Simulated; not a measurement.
# RbLuO2: stress in a strained cell

RbLuO2 is deformed so: zz strain of -2 %. What stress and forces result, by LAPW, PAW and all-electron datasets made for the crystal?

Program: an electronic-structure code. Level of theory: DFT PBEsol, scalar-relativistic. These are calculated values, not measurements.

## (1) Starting point

It takes space group R-3m (No. 166, trigonal). Conventional cell: a = 3.400 Å, b = 3.400 Å, c = 19.150 Å, α = 90.00°, β = 90.00°, γ = 120.00°. Rb (site symmetry -3m) has 6 O at 2.88 Å in its first shell of neighbours. Around Lu (site symmetry -3m) lie 6 O at 2.24 Å. O (site symmetry 3m) is surrounded by 3 Lu at 2.24 Å and 3 Rb at 2.88 Å.

As a file:

```xyz
4
Lattice="1.7000 0.9815 6.3833 -1.7000 0.9815 6.3833 0.0000 -1.9630 6.3833" Properties=species:S:1:pos:R:3 pbc="T T T"
Rb    0.0000    0.0000    0.0000
Lu    0.0000    0.0000    9.5750
O     0.0000    0.0000    4.2704
O     0.0000    0.0000   14.8795
```

Atoms are numbered in the order of the input: Rb1, Lu2, O3, O4.

## (2) After the deformation

Space group R-3m before, R-3m after.

## (3) All-electron LAPW

Input file input.yaml:

```yaml
crystal:
  lattice:
    - [1.7000007853, 0.981495911, 6.2556634]
    - [-1.7000007853, 0.981495911, 6.2556634]
    - [0.0, -1.962991822, 6.2556634]
  atoms:
    - { symbol: Rb, position: [0.0, 0.0, 0.0] }
    - { symbol: Lu, position: [0.5, 0.5, 0.5] }
    - { symbol: O, position: [0.223, 0.223, 0.223] }
    - { symbol: O, position: [0.777, 0.777, 0.777] }
kpoints:
  mp_grid: { grid: [10, 10, 10] }
  band_path:
    path:
      - [0.0, 0.0, 0.0]
      - [0.5, 0.5, 0.5]
      - [0.8169221845, 0.1830778155, 0.5]
      - [0.5, -0.1830778155, 0.1830778155]
      - [0.5, 0.0, 0.0]
      - [0.0, 0.0, 0.0]
      - [0.3415389078, -0.3415389078, 0.0]
      - [0.6584610922, 0.0, 0.3415389078]
      - [0.5, 0.0, 0.5]
    npoints: 5
scf:
  occupations: { method: fermi_dirac, width: 0.03 }
hamiltonian:
  xc: pbesol
  pseudopotentials: { kind: all_electron, lapw: { basis_error: 0.001 } }
output:
  forces: true
  stress: true
  eigenvalues: true
```

The run is started by

```bash
$ dft run input.yaml --threads 1 --pin off --max-ram 4096MiB --backend cpu --events-out ev --progress --plain --runs-dir out
```

The log of the run:

```text
LAPW: plane waves up to 9.845 Å⁻¹, error target 1.0e-3 eV per atom; small_component_spin mean_spin; O in spheres of 0.954 Å, 8 of its electrons in bands, Dirac shells []; Rb in spheres of 1.275 Å, 27 of its electrons in bands, Dirac shells []; Lu in spheres of 1.275 Å, 43 of its electrons in bands, Dirac shells []
Engine: dft
Pseudopotentials: kind: all_electron
Pseudopotential: Rb, LAPW, valence charge 27, Koelling and Harmon's equation, gaussian nucleus
Pseudopotential: Lu, LAPW, valence charge 43, Koelling and Harmon's equation, gaussian nucleus
Pseudopotential: O, LAPW, valence charge 8, Koelling and Harmon's equation, gaussian nucleus
Functional definition: PBEsol
  exchange = pbesol_x
  correlation = pbesol_c
Crystal: 4 atoms, lattice volume = 62.627 Å³
Basis set: ecut = 369.26149282729364 eV, 1027 PW (Γ), FFT grids on a1−a3, a2−a3, a3, exchange–correlation at level 2
Bands: 52, of which v1, the nominal top of the filled ones, is band 43 counted from 1 (42 counted from 0)
Symmetry: 12 space group operations
Space group: R-3m (ITA 166), of the structure as read, at distance tolerance 4.0e-5 Å
k-points: 116 of 1000
Non-local potential: Rb, projectors of the file, none
Non-local potential: Lu, projectors of the file, none
Non-local potential: O, projectors of the file, none
Initial density: superposition of atomic densities (chi_scale 0.1, normalization cell, long waves kept (reshape's long-wave potential 0.26 eV rms))
Initial wavefunctions: plane waves of lowest kinetic energy (no species holds an atomic orbital)
Functional: x = pbesol(κ = 0.804, μ = 0.12345679012345678), c = pbesol(β = 0.046)
iter 1 solved again at ethr=1.06e-2 eV; its pass at ethr=1.00e-1 eV (dr2=9.09e0 eV) is discarded
SCF iter   1: F=—  HF=-481288.409006 eV  |F-HF|=—  |Δ(HF+E_count)|=         —  Δρ=9.98e-2  dr2=9.09e0  ethr=1.06e-2  ⟨swp⟩=2.0  Hψ=36652  notcnv=0
preconditioner: auto → Resta (q_TF=auto, 2.876 Å⁻¹)  ε∞=4.5  [insulator: Δε(μ)=4.080 eV  Ē_g=16.592 eV  σ=0.030 eV  W_gap=1.00  n_scr=28 (ndim 8)  ℏωp=31.1 eV  f_vac=0.060  D(μ)=0.00/eV (n_scr^D=0)  ε∞_Penn≈4.5]
iter 2 solved again at ethr=6.37e-4 eV; its pass at ethr=1.06e-2 eV (dr2=5.47e-1 eV) is discarded
SCF iter   2: F=—  HF=-481284.482531 eV  |F-HF|=—  |Δ(HF+E_count)|=    3.93e0  Δρ=2.27e-2  dr2=5.47e-1  ethr=6.37e-4  ⟨swp⟩=2.0  Hψ=30354  notcnv=0
SCF iter   3: F=—  HF=-481284.078751 eV  |F-HF|=—  |Δ(HF+E_count)|=   4.04e-1  Δρ=2.69e-2  dr2=9.39e-1  ethr=6.36e-4  ⟨swp⟩=3.0  Hψ=19130  notcnv=0
SCF iter   4: F=—  HF=-481284.087776 eV  |F-HF|=—  |Δ(HF+E_count)|=         —  Δρ=7.84e-3  dr2=1.07e-1  ethr=6.36e-4  ⟨swp⟩=3.0  Hψ=18151  notcnv=0
the basis was enlarged: its passes take 515.0 KiB over the memory plan, 1 of 1 planned eigensolver slots
SCF iter   5: F=—  HF=-481283.844545 eV  |F-HF|=—  |Δ(HF+E_count)|=   2.43e-1  Δρ=7.00e-3  dr2=2.74e-2  ethr=1.25e-4  ⟨swp⟩=3.0  Hψ=19632  notcnv=0  defer=1
SCF iter   6: F=—  HF=-481283.827120 eV  |F-HF|=—  |Δ(HF+E_count)|=   1.74e-2  Δρ=1.43e-3  dr2=3.19e-3  ethr=3.19e-5  ⟨swp⟩=3.0  Hψ=18961  notcnv=0
SCF iter   7: F=—  HF=-481283.826816 eV  |F-HF|=—  |Δ(HF+E_count)|=   3.05e-4  Δρ=6.74e-4  dr2=6.14e-4  ethr=3.71e-6  ⟨swp⟩=2.0  Hψ=17623  notcnv=0
SCF iter   8: F=—  HF=-481283.826651 eV  |F-HF|=—  |Δ(HF+E_count)|=   1.65e-4  Δρ=2.62e-4  dr2=6.19e-5  ethr=7.14e-7  ⟨swp⟩=3.0  Hψ=18336  notcnv=0
SCF iter   9: F=—  HF=-481283.826638 eV  |F-HF|=—  |Δ(HF+E_count)|=   1.27e-5  Δρ=1.24e-4  dr2=1.49e-5  ethr=7.20e-8  ⟨swp⟩=2.0  Hψ=17618  notcnv=0
SCF iter  10: F=—  HF=-481283.826635 eV  |F-HF|=—  |Δ(HF+E_count)|=   3.39e-6  Δρ=1.66e-5  dr2=2.67e-7  ethr=1.74e-8  ⟨swp⟩=2.1  Hψ=17630  notcnv=0
SCF iter  11: F=-481283.826635 eV  HF=-481283.826635 eV  |F-HF|=3.38e-9  |Δ(HF+E_count)|=   9.99e-8  Δρ=2.39e-6  dr2=5.24e-9  ethr=3.11e-10  ⟨swp⟩=3.0  Hψ=18514  notcnv=0
SCF 1 converged in 11 iterations: F = -481283.826635 eV  dr2 = 5.24e-9
NSCF: frozen V_eff on 41 k-points
SCF converged after 11 iterations
Free energy (F): -481283.826635 eV
Harris-Foulkes:  -481283.826635 eV  (|F-HF|=3.38e-9)
Internal energy: -481283.826635 eV  (E = F + TS)
E sigma→0 (E₀):  -481283.826635 eV
Fermi energy:    13.502954 eV
--- Per-component energies (eV) ---
  E_band       = -9205.052737
  E_kinetic    = 526764.856157
  E_xc         = -11237.644781
  E_electrostatic = -996811.038011  (all electrons and nuclei)
  E_smearing   = -0.000000  (= −TS)
  E_closure    = 0.000000  (closes the sum)
  E_atoms      = -481256.528940  (free atoms, spherical and without spin; not in F)
  Σ components = -481283.826635   (vs F -481283.826635, Δ=0.00e0)
  Basis errors (estimates in eV, not in F): energy 3.5e-4 per atom: plane waves 3.1e-4 (1.8e-4 summed), levels above the bands 1.9e-127, relativity 6.3e-8, radial functions 3.8e-5, core shells 1.0e-10; eigenvalues (radial functions only) 2.8e-5; not estimated: angular momenta, meshes, grids; target (lapw.basis_error) 1.0e-3; muffin-tin radii O 0.954 Å, Rb 1.275 Å, Lu 1.275 Å
--- Forces (eV/Å), atoms counted from 1 ---
  atom   1  Rb    -0.00000000     0.00000000    -0.00000000
  atom   2  Lu     0.00000000     0.00000000    -0.00000000
  atom   3  O      0.00000000    -0.00000000     0.66753572
  atom   4  O      0.00000000     0.00000000    -0.66753572
  max |Σ_I F_I| component: 4.93e-32 eV/Å
--- Stress (GPa, compression-positive) ---
        1.640532       0.000000       0.000000
        0.000000       1.640532       0.000000
        0.000000       0.000000       5.944157
  P = ⅓ Tr σ = 3.0751 GPa (30.751 kbar)
--- Band table (eV; the first three rows and the last of 116) ---
  k-point 0: bands = ["-489.9035", "-489.9035", "-464.5775", "-337.4088", "-337.3590", "-337.3590", "-279.2741", "-206.3829", "-206.3829", "-206.3425", "-171.6132", "-171.5931", "-171.5931", "-171.5518", "-171.5518", "-85.8039", "-85.8039", "-85.7722", "-85.7722", "-85.7638", "-41.1464", "-14.1359", "-12.3196", "-11.6849", "-11.6849", "-4.4966", "-3.4082", "2.0331", "2.7252", "2.7252", "8.6748", "9.3029", "9.3029", "9.7580", "9.7580", "9.8566", "10.1222", "10.1807", "10.1807", "10.2995", "11.8601", "11.9249", "11.9249", "15.3251", "16.9448", "18.0959", "18.0959", "19.9029", "20.2980", "20.2980", "20.4019", "22.1660"]
  k-point 1: bands = ["-489.9035", "-489.9035", "-464.5775", "-337.4088", "-337.3590", "-337.3590", "-279.2741", "-206.3829", "-206.3829", "-206.3425", "-171.6132", "-171.5931", "-171.5931", "-171.5518", "-171.5518", "-85.8039", "-85.8039", "-85.7722", "-85.7722", "-85.7638", "-41.1434", "-14.1061", "-12.2981", "-11.7744", "-11.6987", "-4.3766", "-3.4564", "2.0334", "2.4974", "2.6771", "8.8110", "9.3585", "9.3672", "9.7131", "9.7681", "9.8596", "10.1336", "10.1800", "10.1955", "10.3174", "11.5691", "11.8191", "11.8201", "15.7755", "17.2214", "17.9744", "18.3515", "19.3173", "19.8239", "20.5811", "21.0612", "22.1106"]
  k-point 2: bands = ["-489.9035", "-489.9035", "-464.5775", "-337.4088", "-337.3590", "-337.3590", "-279.2741", "-206.3829", "-206.3829", "-206.3425", "-171.6132", "-171.5931", "-171.5931", "-171.5518", "-171.5518", "-85.8039", "-85.8039", "-85.7722", "-85.7722", "-85.7638", "-41.1357", "-14.0267", "-12.2434", "-11.9937", "-11.7344", "-4.0907", "-3.5709", "1.9536", "2.0562", "2.5544", "8.9768", "9.4190", "9.4953", "9.7101", "9.7949", "9.8818", "10.1611", "10.1768", "10.2562", "10.3639", "10.9944", "11.5810", "11.7478", "16.6243", "17.1662", "18.3586", "18.7396", "18.9991", "19.5540", "20.8200", "21.4232", "22.0361"]
  k-point 115: bands = ["-489.9035", "-489.9035", "-464.5775", "-337.4088", "-337.3590", "-337.3590", "-279.2741", "-206.3829", "-206.3829", "-206.3425", "-171.6132", "-171.5931", "-171.5931", "-171.5518", "-171.5518", "-85.8039", "-85.8039", "-85.7722", "-85.7722", "-85.7638", "-41.1464", "-14.1476", "-12.2970", "-11.6849", "-11.6849", "-4.6404", "-3.2450", "1.9682", "2.7240", "2.7240", "9.2108", "9.3526", "9.3526", "9.5716", "9.7404", "9.7404", "10.1198", "10.1797", "10.1797", "10.2995", "11.2865", "11.8513", "11.8513", "16.0834", "17.2153", "18.3939", "18.3939", "18.7877", "20.0484", "20.0484", "20.0509", "22.8680"]
```

It took 3.5 min on 1 thread of Arm Neoverse V1, shared host; peak memory 1.3 GiB.

In short: pressure 3.08 GPa; gap 3.12 eV, indirect from Γ to F; largest force 0.668 eV/Å.

## (4) Frozen-core PAW

Input file input.yaml:

```yaml
crystal:
  lattice:
    - [1.7000007853, 0.981495911, 6.2556634]
    - [-1.7000007853, 0.981495911, 6.2556634]
    - [0.0, -1.962991822, 6.2556634]
  atoms:
    - { symbol: Rb, position: [0.0, 0.0, 0.0] }
    - { symbol: Lu, position: [0.5, 0.5, 0.5] }
    - { symbol: O, position: [0.223, 0.223, 0.223] }
    - { symbol: O, position: [0.777, 0.777, 0.777] }
kpoints:
  mp_grid: { grid: [10, 10, 10] }
scf:
  occupations: { method: fermi_dirac, width: 0.03 }
hamiltonian:
  xc: pbesol
  pseudopotentials: { kind: paw }
output:
  forces: true
  stress: true
  eigenvalues: true
  efg: { contact_densities: true }
```

The run is started by

```bash
$ dft run input.yaml --threads 1 --pin off --max-ram 4096MiB --backend cpu --events-out ev --progress --plain --runs-dir out
```

The log of the run:

```text
basis.fft_grid_basis auto: the FFT boxes are laid along the combinations [[1, 0, -1], [0, 1, -1], [0, 0, 1]] of the cell's own vectors, 3.400, 3.400 and 6.556 Å long. The dense box has 24×24×45 points. Along the cell's own vectors, as sized, it would have 45×45×45, 3.52 times as many. Of the 12 symmetry operations that the crystal satisfies within crystal.symmetry.tolerance (time reversal apart; of a slab, those that keep its plane) the dense box along the cell's own vectors carries 12, and the one as laid loses 8 of those. basis.fft_grid_basis: typed keeps the cell's own vectors: state it where this run's energies or levels are differenced outside the engine with another run's, or held beside a run that keeps those vectors.
Rb, Lu: output.efg is read without spin–orbit coupling, which moves field gradients at and beside such atoms by some per cent and up to a factor of two; PAW files take it under magnetization.noncollinear and magnetization.spin_orbit
Engine: dft
Pseudopotentials: kind: paw
Pseudopotential: Rb, paw, valence charge 9, recommended cutoff 420 eV (normal)
Pseudopotential: Lu, paw, valence charge 25, recommended cutoff 420 eV (normal)
Pseudopotential: O, paw, valence charge 6, recommended cutoff 420 eV (normal)
Functional definition: PBEsol
  exchange = pbesol_x
  correlation = pbesol_c
Crystal: 4 atoms, lattice volume = 62.627 Å³
Basis set: ecut = 420 eV, 1221 PW (Γ), FFT grids on a1−a3, a2−a3, a3, exchange–correlation on 48×48×90 points (8 copies of the dense FFT grid, shifted against one another)
Bands: 28, of which v1, the nominal top of the filled ones, is band 23 counted from 1 (22 counted from 0)
Symmetry: 12 space group operations
Space group: R-3m (ITA 166), of the structure as read, at distance tolerance 4.0e-5 Å
k-points: 116 of 1000
Non-local potential: Rb, projectors of the file, l = 0: 3, l = 1: 2, l = 2: 2
Non-local potential: Lu, projectors of the file, l = 0: 3, l = 1: 2, l = 2: 2, l = 3: 3
Non-local potential: O, projectors of the file, l = 0: 2, l = 1: 2, l = 2: 1
PAW form: soft (Blöchl's): semilocal exchange-correlation on the pseudo side does not see the compensation charge
PAW frozen core: Rb, regenerated for the run's functional, and the local potential with it (the file was generated under x = pbe(κ = 0.804, μ = 0.2195149727645171), c = pbe(β = 0.06672455060314922))
PAW frozen core: Lu, regenerated for the run's functional, and the local potential with it (the file was generated under x = pbe(κ = 0.804, μ = 0.2195149727645171), c = pbe(β = 0.06672455060314922))
PAW frozen core: O, regenerated for the run's functional, and the local potential with it (the file was generated under x = pbe(κ = 0.804, μ = 0.2195149727645171), c = pbe(β = 0.06672455060314922))
PAW one-centre angular grid: Rb, 110 points (default); XC on 64 Gauss nodes
PAW one-centre angular grid: Lu, 590 points (default); XC on 64 Gauss nodes
PAW one-centre angular grid: O, 110 points (default); XC on 64 Gauss nodes
Initial density: superposition of atomic densities (neutral atoms: chi_scale 0, normalization atom), corrected by the library's trained network
Initial wavefunctions: pseudopotential atomic-orbital guess
Functional: x = pbesol(κ = 0.804, μ = 0.12345679012345678), c = pbesol(β = 0.046)
SCF iter   1: F=—  HF=-18956.019243 eV  |F-HF|=—  |Δ(HF+E_count)|=         —  Δρ=1.52e-2  dr2=1.28e-1  ethr=1.77e-3  ⟨swp⟩=8.0  Hψ=18198  notcnv=0
preconditioner: auto → Resta (q_TF=auto, 2.592 Å⁻¹)  ε∞=5.6  [insulator: Δε(μ)=2.918 eV  Ē_g=14.572 eV  σ=0.030 eV  W_gap=1.00  n_scr=22 (ndim 8)  ℏωp=31.1 eV  f_vac=0.029  D(μ)=0.00/eV (n_scr^D=0)  ε∞_Penn≈5.6]
SCF iter   2: F=—  HF=-18955.988090 eV  |F-HF|=—  |Δ(HF+E_count)|=   3.12e-2  Δρ=3.49e-3  dr2=3.63e-3  ethr=2.79e-4  ⟨swp⟩=3.2  Hψ=7463  notcnv=0  defer=116
SCF iter   3: F=—  HF=-18955.987584 eV  |F-HF|=—  |Δ(HF+E_count)|=   5.06e-4  Δρ=1.20e-3  dr2=6.15e-4  ethr=7.89e-6  ⟨swp⟩=2.0  Hψ=5864  notcnv=0
automatic band count: iteration 3 solves 27 bands in place of 28: the levels show a gap, and the empty bands left out lie too high to hold charge; the band table lists the bands solved (type scf.n_extra_bands for more)
SCF iter   4: F=—  HF=-18955.987627 eV  |F-HF|=—  |Δ(HF+E_count)|=   4.36e-5  Δρ=1.92e-4  dr2=2.36e-5  ethr=1.34e-6  ⟨swp⟩=2.3  Hψ=5571  notcnv=0
SCF iter   5: F=—  HF=-18955.987631 eV  |F-HF|=—  |Δ(HF+E_count)|=   3.81e-6  Δρ=1.91e-4  dr2=1.58e-5  ethr=5.13e-8  ⟨swp⟩=3.0  Hψ=7440  notcnv=0
SCF iter   6: F=—  HF=-18955.987619 eV  |F-HF|=—  |Δ(HF+E_count)|=   1.20e-5  Δρ=3.91e-5  dr2=1.13e-6  ethr=3.44e-8  ⟨swp⟩=3.0  Hψ=6600  notcnv=0
SCF iter   7: F=-18955.987620 eV  HF=-18955.987620 eV  |F-HF|=2.40e-8  |Δ(HF+E_count)|=   6.74e-7  Δρ=1.13e-5  dr2=9.34e-8  ethr=2.17e-10  ⟨swp⟩=8.0  Hψ=23802  notcnv=0
SCF 1 converged in 7 iterations: F = -18955.987620 eV  dr2 = 9.34e-8
SCF converged after 7 iterations
Free energy (F): -18955.987620 eV
Harris-Foulkes:  -18955.987620 eV  (|F-HF|=2.40e-8)
Internal energy: -18955.987620 eV  (E = F + TS)
E sigma→0 (E₀):  -18955.987620 eV
Fermi energy:    12.022734 eV
--- Per-component energies (eV) ---
  E_band       = 10.429907
  E_kinetic    = 968.111997
  E_local      = -9432.324001  (includes V_loc(G=0)·N_el)
  E_nonlocal   = 853.930621
  E_hartree    = 3984.004488
  E_xc         = -495.978444
  E_vxc        = -586.847854  (∫ρ·V_xc dr)
  E_paw        = -10129.452084  (= ΣΔE_a)
  E_vpaw       = 239.541270  (= ΣTr[D̂ρ^β])
  E_aug_tail   = 0.004859  (compensation charges beyond the density's cutoff)
  E_ewald      = -4705.671470
  E_core_change = 1.386414  (= ΣΔE_core)
  E_smearing   = -0.000000  (= −TS)
  E_closure    = -0.000000  (closes the sum)
  Σ components = -18955.987620   (vs F -18955.987620, Δ=0.00e0)
--- Forces (eV/Å), atoms counted from 1 ---
  atom   1  Rb    -0.00000000     0.00000000     0.00000000
  atom   2  Lu     0.00000000     0.00000000    -0.00000000
  atom   3  O      0.00000000    -0.00000000     0.66931098
  atom   4  O      0.00000000     0.00000000    -0.66931098
  max |Σ_I F_I| component: 2.96e-31 eV/Å
--- Stress (GPa, compression-positive) ---
        1.642166       0.000000       0.000000
        0.000000       1.642166       0.000000
        0.000000       0.000000       5.949530
  P = ⅓ Tr σ = 3.0780 GPa (30.780 kbar)
--- PAW observables at the nuclei: V_zz in 10²¹ V/m², potentials from the cell's mean, atoms counted from 1 ---
  atom   1  Rb V_zz =   -13.338720   η = 0.0000   by run symmetry: allowed
            electrostatic potential = -5311.329291 V   contact ρ = 361345.985356 e/Å³
  atom   2  Lu V_zz =   +24.855922   η = 0.0000   by run symmetry: allowed
            electrostatic potential = -13869.545560 V   contact ρ = 6955995.201142 e/Å³
  atom   3  O  V_zz =    -0.273952   η = 0.0000   by run symmetry: allowed
            electrostatic potential = -627.560265 V   contact ρ = 2143.192466 e/Å³
  atom   4  O  V_zz =    -0.273952   η = 0.0000   by run symmetry: allowed
            electrostatic potential = -627.560265 V   contact ρ = 2143.192466 e/Å³
--- Band table (eV; the first three rows and the last of 116) ---
  k-point 0: bands = ["-42.6251", "-15.6188", "-13.8027", "-13.1624", "-13.1624", "-5.9804", "-4.8916", "0.5510", "1.2424", "1.2424", "7.1919", "7.8203", "7.8203", "8.2885", "8.2885", "8.3890", "8.6545", "8.7127", "8.7127", "8.8371", "10.3823", "10.4461", "10.4461", "13.8418", "15.4621", "16.6160", "16.6160"]
  k-point 1: bands = ["-42.6222", "-15.5890", "-13.7811", "-13.2520", "-13.1761", "-5.8602", "-4.9398", "0.5513", "1.0145", "1.1943", "7.3284", "7.8762", "7.8846", "8.2426", "8.2986", "8.3918", "8.6658", "8.7121", "8.7274", "8.8545", "10.0913", "10.3411", "10.3413", "14.2921", "15.7389", "16.4943", "16.8713"]
  k-point 2: bands = ["-42.6144", "-15.5095", "-13.7263", "-13.4718", "-13.2119", "-5.5742", "-5.0543", "0.4707", "0.5741", "1.0716", "7.4956", "7.9384", "8.0145", "8.2352", "8.3250", "8.4135", "8.6937", "8.7090", "8.7871", "8.8993", "9.5194", "10.1024", "10.2695", "15.1412", "15.6853", "16.8769", "17.2575"]
  k-point 115: bands = ["-42.6251", "-15.6305", "-13.7800", "-13.1624", "-13.1624", "-6.1242", "-4.7285", "0.4861", "1.2412", "1.2412", "7.7283", "7.8701", "7.8701", "8.0999", "8.2708", "8.2708", "8.6522", "8.7118", "8.7118", "8.8371", "9.8123", "10.3727", "10.3727", "14.6007", "15.7322", "16.9141", "16.9141"]
```

Run time: 17 s. Hardware: 1 thread of Arm Neoverse V1, shared host; peak memory 0.51 GiB.

This run gives: pressure 3.08 GPa; gap on the k mesh 3.12 eV; largest force 0.669 eV/Å; Vzz Rb1 -13.34 (η = 0.00), Lu2 24.86 (η = 0.00), O3 -0.27 (η = 0.00) (10²¹ V/m²).

(Part 1 of 2 ends here.)
